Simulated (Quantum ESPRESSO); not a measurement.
## RuRh in Quantum ESPRESSO: the effect of target pressure

RuRh:

```
Rh Ru
1.0
     2.70942    0.00000    0.00000
    -1.35471    2.34642    0.00000
     0.00000    0.00000    4.29837
Rh Ru
1 1
Cartesian
  1.3547 0.7821 0.0000
  0.0000 0.0000 2.1492
```

The cell comes from a database or a generator and needn't be the stable form of this composition.

Alike in all runs:

| Item | Value |
| --- | --- |
| Program | Quantum ESPRESSO 7.5 |
| Task | relaxation of cell and atoms |
| Functional | PBEsol |
| Potentials or basis | GBRV 1.5 PBEsol |
| Cutoff | 707 eV |
| Density cutoff | 5633 eV |
| k mesh | 11 × 11 × 6 |
| Occupations | fermi-dirac, width 0.05 eV |
| Spin | no spin polarisation |

Each run relaxes the cell or the atoms first.

```csv
target pressure,relaxed volume (Å³/atom)
0 GPa,13.41
2 GPa,13.33
5 GPa,13.21
10 GPa,?
20 GPa,12.70
30 GPa,12.42
```

Task: What does the run with target pressure 10 GPa give?

Result: Relaxed volume 13.03 Å³/atom.

Worked out: In Murnaghan's law V^(-B') rises as a straight line in P. The other rows fit best with B' = 5.2, V0 = 13.41 Å³/atom and B0 = 318 GPa, which gives 13.03 Å³/atom at 10 GPa, against the run's 13.03.

Time and hardware: 6 timed runs behind this (PBEsol cell relaxation; inputs of 2 atoms) took 78 to 93 s of wall time each (median 86 s), on 2 MPI ranks of Arm Neoverse V1. Launch command: `OMP_NUM_THREADS=1 mpirun -n 2 pw.x -nk 2 -in pw.in > pw.out`. The hosts were shared with other jobs, which can slow a run.
